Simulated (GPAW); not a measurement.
A run of GPAW 26.7.0 is set up as follows.

File run.py:

```python
from ase import Atoms
from ase.filters import FrechetCellFilter
from ase.io import write
from ase.optimize import BFGS
from ase.units import GPa
from gpaw import GPAW, PW, setup_paths

setup_paths.insert(0, '.')

atoms = Atoms(['Bi', 'Te', 'Br'],
              cell=[[4.3096251506, 0.0, 0.0],
                    [-2.1548125753, 3.7322448612, 0.0],
                    [0.0, 0.0, 6.80777322]],
              scaled_positions=[[0.0, 0.0, 0.00614795],
                                [0.3333333333, 0.6666666667, 0.26093199],
                                [0.6666666667, 0.3333333333, 0.73292006]],
              pbc=True)

calc = GPAW(mode=PW(600),
            xc='PBEsol',
            kpts={'size': (5, 5, 3), 'gamma': True},
            occupations={'name': 'fermi-dirac', 'width': 0.05},
            nbands=25,
            convergence={'density': 1e-05, 'forces': 0.0001},
            maxiter=150,
            txt='gpaw.txt')
atoms.calc = calc
opt = BFGS(FrechetCellFilter(atoms, scalar_pressure=20 * GPa), trajectory='relax.traj', logfile='-')
done = opt.run(fmax=0.02, steps=60)
calc.write('gs.gpw')
write('result.traj', atoms)
print('Converged:', done)
print('Cell:', atoms.cell.cellpar().round(4))
print('Volume:', round(atoms.get_volume(), 4))
print(atoms.get_scaled_positions().round(5))
```

Potentials or basis: PAW data sets generated in the run's folder for this functional, pw.

Run with:

```bash
$ gpaw-setup -f PBEsol Bi Br Te
$ OMP_NUM_THREADS=1 python run.py
```

Question: Estimate the band gap on the k mesh.

Answer: 0.77 eV, indirect (least direct gap 1.78 eV).

Question: Predict the space group after relaxing (to 0.05 Å).

Answer: P3m1 (No. 156).

Question: What does it give for the relaxed volume?

Answer: 24.61 Å³/atom.

Forces on the atoms (eV/Å):
```
Bi   0.000  0.000  0.009
Te   0.000  0.000  0.005
Br   0.000  0.000 -0.013
```

Caveat: the real-space grid changes only in steps as the cell moves; the volume moved by over 15 % at a fixed basis, so the end points are rough; spin-orbit coupling is left out, which as a rule narrows the gap of such compounds by several tenths of an eV; an odd mesh through Γ misses points on the zone boundary, where band edges often lie; this functional lacks dispersion, which binds the layers, so the pressure and a relaxed spacing across them are unreliable. 

A run of the PBEsol cell relaxation behind this (3 atoms in its input) took 2.4 min of wall time on one thread of Intel Xeon 6975P-C (Granite Rapids). The host was shared with other jobs, which can slow a run.
